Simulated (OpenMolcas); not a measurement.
# Pt⁶⁺ among point charges: CASSCF and CASPT2 levels and susceptibility, part 2 of 2

Aim: the splitting of the states of Pt⁶⁺ in the field of 6 point charges, its lowest levels with spin-orbit coupling and its magnetic susceptibility.

OpenMolcas 26.06; ANO-RCC-VDZP, DKH2, active space 4 electrons in 5 orbitals (5d), orbitals: per spin and parity. Surroundings: 6 point charges of -1 e arranged as a tetragonal octahedron (D4h), 1.99 Å from the ion, with the axial distance 2.308 Å.

## 7. CASPT2: IPEA 0.25, imaginary shift 0.1 (closed shells correlated: 5s 5p)

File a.inp:

```
>>> COPY JOB001 $Project.JobIph
&CASPT2
Multistate=5 1 2 3 4 5
NoMult
Frozen=14 16
IPEA=0.25
Imaginary=0.1
MaxIter=60
WThr=0.0 0.3 0.05
PrWF=0.5
NoMix
>>> COPY JOB002 $Project.JobIph
&CASPT2
Multistate=45 1 2 3 4 5 6 7 8 9 10 11 12 13 14 15 16 17 18 19 20 21 22
23 24 25 26 27 28 29 30 31 32 33 34 35 36 37 38 39 40 41 42 43 44 45
NoMult
Frozen=14 16
IPEA=0.25
Imaginary=0.1
MaxIter=60
WThr=0.0 0.3 0.05
PrWF=0.5
NoMix
>>> COPY JOB003 $Project.JobIph
&CASPT2
Multistate=50 1 2 3 4 5 6 7 8 9 10 11 12 13 14 15 16 17 18 19 20 21 22
23 24 25 26 27 28 29 30 31 32 33 34 35 36 37 38 39 40 41 42 43 44 45 46
47 48 49 50
NoMult
Frozen=14 16
IPEA=0.25
Imaginary=0.1
MaxIter=60
WThr=0.0 0.3 0.05
PrWF=0.5
NoMix
```

Output:

```text
Orbital specifications:
      -----------------------

      Symmetry species                           1   2
                                                ag  au
      Frozen orbitals                           14  16
      Inactive orbitals                          1   3
      Active orbitals                            5   0
      Secondary orbitals                         7  13
      Deleted orbitals                           0   0
      Number of basis functions                 27  32
Type of calculation                        SS-CASPT2
      Fock operator                              state-specific
      IPEA shift                                 0.25
      Real shift                                 0.00
      Imaginary shift                            0.10
      The input orbitals will be transformed to quasi-canonical
Reference energy:      -18396.6540307988
      E2 (Non-variational):      -0.1543790639
      Shift correction:          -0.0000522099
      E2 (Variational):          -0.1544312739
      Total energy:          -18396.8084620726
      Residual norm:              0.0000005550
      Reference weight:           0.97313
      Contributions to the CASPT2 correlation energy
      Active & Virtual Only:         -0.0204555754
      One Inactive Excited:          -0.0780658681
      Two Inactive Excited:          -0.0558576204
Reference energy:      -18396.6396530662
      E2 (Non-variational):      -0.1541043515
      Shift correction:          -0.0000520440
      E2 (Variational):          -0.1541563955
      Total energy:          -18396.7938094618
      Residual norm:              0.0000005514
      Reference weight:           0.97319
      Contributions to the CASPT2 correlation energy
      Active & Virtual Only:         -0.0203466020
      One Inactive Excited:          -0.0779771457
      Two Inactive Excited:          -0.0557806038
::    CASPT2 Root  1     Total energy: -18396.80846207
::    CASPT2 Root  2     Total energy: -18396.79380946
::    CASPT2 Root  3     Total energy: -18396.79119253
::    CASPT2 Root  4     Total energy: -18396.78473436
::    CASPT2 Root  5     Total energy: -18396.78473436
Orbital specifications:
      -----------------------

      Symmetry species                           1   2
                                                ag  au
      Frozen orbitals                           14  16
      Inactive orbitals                          1   3
      Active orbitals                            5   0
      Secondary orbitals                         7  13
      Deleted orbitals                           0   0
      Number of basis functions                 27  32
Type of calculation                        SS-CASPT2
      Fock operator                              state-specific
      IPEA shift                                 0.25
      Real shift                                 0.00
      Imaginary shift                            0.10
      The input orbitals will be transformed to quasi-canonical
Reference energy:      -18396.5568296976
      E2 (Non-variational):      -0.1569126548
      Shift correction:          -0.0000557677
      E2 (Variational):          -0.1569684224
      Total energy:          -18396.7137981200
      Residual norm:              0.0000002462
      Reference weight:           0.97245
      Contributions to the CASPT2 correlation energy
      Active & Virtual Only:         -0.0208119947
      One Inactive Excited:          -0.0820629500
      Two Inactive Excited:          -0.0540377101
Reference energy:      -18396.5568296976
      E2 (Non-variational):      -0.1569126572
      Shift correction:          -0.0000557677
      E2 (Variational):          -0.1569684249
      Total energy:          -18396.7137981225
      Residual norm:              0.0000002462
      Reference weight:           0.97245
      Contributions to the CASPT2 correlation energy
      Active & Virtual Only:         -0.0208119992
      One Inactive Excited:          -0.0820629479
      Two Inactive Excited:          -0.0540377101
::    CASPT2 Root  1     Total energy: -18396.71379812
::    CASPT2 Root  2     Total energy: -18396.71379812
::    CASPT2 Root  3     Total energy: -18396.71176288
::    CASPT2 Root  4     Total energy: -18396.71124149
::    CASPT2 Root  5     Total energy: -18396.70599750
::    CASPT2 Root  6     Total energy: -18396.70284470
::    CASPT2 Root  7     Total energy: -18396.70284470
::    CASPT2 Root  8     Total energy: -18396.70317997
::    CASPT2 Root  9     Total energy: -18396.69988116
::    CASPT2 Root 10     Total energy: -18396.70170173
::    CASPT2 Root 11     Total energy: -18396.70170174
::    CASPT2 Root 12     Total energy: -18396.69813090
::    CASPT2 Root 13     Total energy: -18396.69854040
::    CASPT2 Root 14     Total energy: -18396.69404122
::    CASPT2 Root 15     Total energy: -18396.69404123
::    CASPT2 Root 16     Total energy: -18396.69473241
::    CASPT2 Root 17     Total energy: -18396.68926984
::    CASPT2 Root 18     Total energy: -18396.68926984
::    CASPT2 Root 19     Total energy: -18396.68865729
::    CASPT2 Root 20     Total energy: -18396.68550796
::    CASPT2 Root 21     Total energy: -18396.68550796
::    CASPT2 Root 22     Total energy: -18396.68429106
::    CASPT2 Root 23     Total energy: -18396.68255835
::    CASPT2 Root 24     Total energy: -18396.68203359
::    CASPT2 Root 25     Total energy: -18396.68002171
::    CASPT2 Root 26     Total energy: -18396.68002172
::    CASPT2 Root 27     Total energy: -18396.67662196
::    CASPT2 Root 28     Total energy: -18396.67449330
::    CASPT2 Root 29     Total energy: -18396.67134608
::    CASPT2 Root 30     Total energy: -18396.67134607
Orbital specifications:
      -----------------------

      Symmetry species                           1   2
                                                ag  au
      Frozen orbitals                           14  16
      Inactive orbitals                          1   3
      Active orbitals                            5   0
      Secondary orbitals                         7  13
      Deleted orbitals                           0   0
      Number of basis functions                 27  32
Type of calculation                        SS-CASPT2
      Fock operator                              state-specific
      IPEA shift                                 0.25
      Real shift                                 0.00
      Imaginary shift                            0.10
      The input orbitals will be transformed to quasi-canonical
Reference energy:      -18396.5111841843
      E2 (Non-variational):      -0.1581508857
      Shift correction:          -0.0000559469
      E2 (Variational):          -0.1582068327
      Total energy:          -18396.6693910170
      Residual norm:              0.0000001806
      Reference weight:           0.97206
      Contributions to the CASPT2 correlation energy
      Active & Virtual Only:         -0.0194028402
      One Inactive Excited:          -0.0877259782
      Two Inactive Excited:          -0.0510220673
Reference energy:      -18396.5107400967
      E2 (Non-variational):      -0.1589756571
      Shift correction:          -0.0000560291
      E2 (Variational):          -0.1590316862
      Total energy:          -18396.6697717829
      Residual norm:              0.0000001800
      Reference weight:           0.97193
      Contributions to the CASPT2 correlation energy
      Active & Virtual Only:         -0.0198491519
      One Inactive Excited:          -0.0872610650
      Two Inactive Excited:          -0.0518654402
::    CASPT2 Root  1     Total energy: -18396.66939102
::    CASPT2 Root  2     Total energy: -18396.66977178
::    CASPT2 Root  3     Total energy: -18396.66977178
::    CASPT2 Root  4     Total energy: -18396.66806093
::    CASPT2 Root  5     Total energy: -18396.66284108
::    CASPT2 Root  6     Total energy: -18396.66275697
::    CASPT2 Root  7     Total energy: -18396.66275696
::    CASPT2 Root  8     Total energy: -18396.66036850
::    CASPT2 Root  9     Total energy: -18396.66034239
::    CASPT2 Root 10     Total energy: -18396.65493361
::    CASPT2 Root 11     Total energy: -18396.65536860
::    CASPT2 Root 12     Total energy: -18396.65699346
::    CASPT2 Root 13     Total energy: -18396.65699347
::    CASPT2 Root 14     Total energy: -18396.65053225
::    CASPT2 Root 15     Total energy: -18396.65124671
::    CASPT2 Root 16     Total energy: -18396.64767565
::    CASPT2 Root 17     Total energy: -18396.64767565
::    CASPT2 Root 18     Total energy: -18396.64656888
::    CASPT2 Root 19     Total energy: -18396.63845508
::    CASPT2 Root 20     Total energy: -18396.64439603
::    CASPT2 Root 21     Total energy: -18396.63617025
::    CASPT2 Root 22     Total energy: -18396.63617025
::    CASPT2 Root 23     Total energy: -18396.63031848
::    CASPT2 Root 24     Total energy: -18396.62739590
::    CASPT2 Root 25     Total energy: -18396.62666144
::    CASPT2 Root 26     Total energy: -18396.62009093
::    CASPT2 Root 27     Total energy: -18396.62009095
::    CASPT2 Root 28     Total energy: -18396.61775258
::    CASPT2 Root 29     Total energy: -18396.60748629
::    CASPT2 Root 30     Total energy: -18396.60514438
```

This run: 8.1 s of run time, 1 thread of Arm Neoverse V1, shared host.

SS-CASPT2: lowest energy less the reference's lowest, -0.1544 hartree; reference weights 0.964 to 0.973.

States without spin-orbit coupling:

| state | degeneracy | E (cm-1) | free-ion L (%) |
| --- | --- | --- | --- |
| 5B1 | 1 | 0 | D (100) |
| 5B2 | 1 | 3216 | D (100) |
| 5A1 | 1 | 3790 | D (100) |
| 5E | 2 | 5208 | D (100) |
| 3E | 2 | 20776 | H (76) |
| 3A2 | 1 | 21223 | H (84) |
| 3B1 | 1 | 21337 | H (89) |
| 3A1 | 1 | 22488 | H (90) |
| 3A2 | 1 | 23107 | H (60) |
| 3E | 2 | 23180 | H (77) |
| 3E | 2 | 23431 | H (55) |
| 3B2 | 1 | 23831 | H (94) |
| 3B1 | 1 | 24125 | F (91) |
| 3A2 | 1 | 24215 | G (34) |
| 3B2 | 1 | 24961 | F (83) |
| 3E | 2 | 25112 | H (45) |
| 3E | 2 | 26160 | F (73) |
| 3A1 | 1 | 26294 | G (88) |
| 3E | 2 | 26985 | G (71) |
| 3B1 | 1 | 27252 | G (82) |
| 3A2 | 1 | 27633 | F (46) |
| 3A1 | 1 | 27748 | G (100) |
| 3E | 2 | 28189 | G (45) |
| 3A2 | 1 | 28936 | G (49) |

With spin-orbit coupling:

| E (cm-1) | Degeneracy | Label | 2S+1 | g |
| --- | --- | --- | --- | --- |
| 0 | 1 | A1 | 5 |  |
| 6860 | 1 | A2 | 5 |  |
| 8390 | 2 | E | 5 | 0.00 0.00 2.26 |
| 13310 | 1 | B1 | 5 |  |
| 13490 | 1 | A1 | 5 |  |
| 13940 | 2 | E | 5 | 0.00 0.00 2.17 |
| 15050 | 1 | B2 | 5 |  |
| 17770 | 1 | B1 | 5 |  |
| 17850 | 2 | E | 5 | 0.00 0.00 6.27 |
| 18570 | 1 | B2 | 5 |  |
| 19160 | 1 | A2 | 5 |  |
| 19270 | 2 | E | 5 | 0.00 0.00 2.66 |
| 19880 | 1 | A1 | 5 |  |
| 20160 | 1 | A2 | 5 |  |
| 20920 | 1 | B2 | 5 |  |
| 21080 | 2 | E | 5 | 0.00 0.00 1.03 |
| 21130 | 1 | A1 | 5 |  |
| 21180 | 1 | B1 | 5 |  |
| 21370 | 2 | E | 5 | 0.00 0.00 6.92 |
| 27870 | 1 | A1 | 3 |  |
| 29840 | 2 | E | 3 | 0.00 0.00 5.37 |
| 30140 | 1 | B2 | 3 |  |
| 30440 | 1 | A1 | 3 |  |
| 30480 | 1 | B1 | 3 |  |

Powder χT (cm³ K/mol): 0.00 at 2 K, 0.00 at 5 K, 0.00 at 10 K, 0.00 at 20 K, 0.01 at 50 K, 0.01 at 100 K, 0.02 at 150 K, 0.02 at 200 K, 0.03 at 250 K, 0.03 at 300 K.

## 8. The methods side by side

A. CASSCF
B. SS-CASPT2, IPEA 0.25, imaginary shift 0.1 (closed shells correlated: 5s 5p)

| method | ground state | first state of that spin (cm-1) | first gap with spin-orbit (cm-1) | χT at 300 K |
| --- | --- | --- | --- | --- |
| A | 5B1 | 5B2 3156 | 6422.7 | 0.03 |
| B | 5B1 | 5B2 3216 | 6856.0 | 0.03 |

## 9. Results

What follows sums up all 2 parts.

| quantity | value |
| --- | --- |
| method | SS-CASPT2, IPEA 0.25, imaginary shift 0.1 (closed shells correlated: 5s 5p) |
| spin-free ground state | 5B1, 1-fold in its orbital part |
| first state of the same spin within the active space | 5B2 at 3220 cm⁻¹ |
| lowest level | 1-fold A1 |
| next level | 6856.0 cm⁻¹ |
| χT at 300 K | 0.03 cm³ K/mol |
| effective moment at 300 K | 0.49 μB |

Cost by method:

| method | time of its own steps | time with the reference |
| --- | --- | --- |
| A. CASSCF | 30 s | 30 s |
| B. SS-CASPT2, IPEA 0.25, imaginary shift 0.1, +5s 5p | 8.1 s | 38 s |

Times are of one thread on a shared host.

What this shows: The spin-free ground state (5B1) comes to 100 % from free-ion D terms and keeps the highest spin of the shell. χT at 300 K is 0.03, against 3.01 cm³ K/mol for the spin alone, so spin-orbit coupling lowers it. An active space of the d shell alone favours high spin; real ions in strong fields can be low spin. The field of point charges can differ much from that of real complexes. With metal d orbitals alone active, the gaps between spin states are rough; where two lie within a few thousand cm-1, their order is open. This is an electrostatic model: the charges have no orbitals.
